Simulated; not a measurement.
**EuIn: equation of state with PBE**

The system is EuIn.

```
CELL_PARAMETERS angstrom
3.79456 0.00000 0.00000
0.00000 3.79456 0.00000
0.00000 0.00000 4.30074
ATOMIC_POSITIONS crystal
Eu 0.00000 0.00000 0.00000
In 0.50000 0.50000 0.50000
```

The cell comes from a database or a generator and needn't be the stable form of this composition.

```yaml
Program: an electronic-structure code
Task: equation of state
Functional: PBE
Potentials_or_basis: built-in PAW
Cutoff: 420 eV
Density_cutoff: 1680 eV
k_mesh: 7 × 7 × 6
Occupations: fermi-dirac, width 0.05 eV
Spin: collinear spin, ferromagnetic start
Starting_moments: "[7.0, 0.0] μB"
```

| Item | Value |
| --- | --- |
| Equilibrium volume | 30.70 Å³/atom |
| Bulk modulus at fixed shape and positions | 34 GPa |
| Pressure derivative of the bulk modulus | 4.6 |

Energy against volume, from the lowest point:
| volume (Å³/atom) | energy (meV/atom) |
| --- | --- |
| 29.105 | 9.48 |
| 29.724 | 3.26 |
| 30.343 | 0.21 |
| 30.963 | 0.00 |
| 31.582 | 2.31 |
| 32.201 | 6.89 |
| 32.820 | 13.49 |

All runs of the series together: 50 s on 2 threads of Arm Neoverse V1, on a shared host.

Caveat: the cell was scaled at fixed shape and fractional positions, which overstates the stiffness of a crystal with free parameters, most of all of layers and chains; without U or exact exchange the f levels are misplaced, which can shift volumes. The state reached can hang on the start; a lower one may exist.
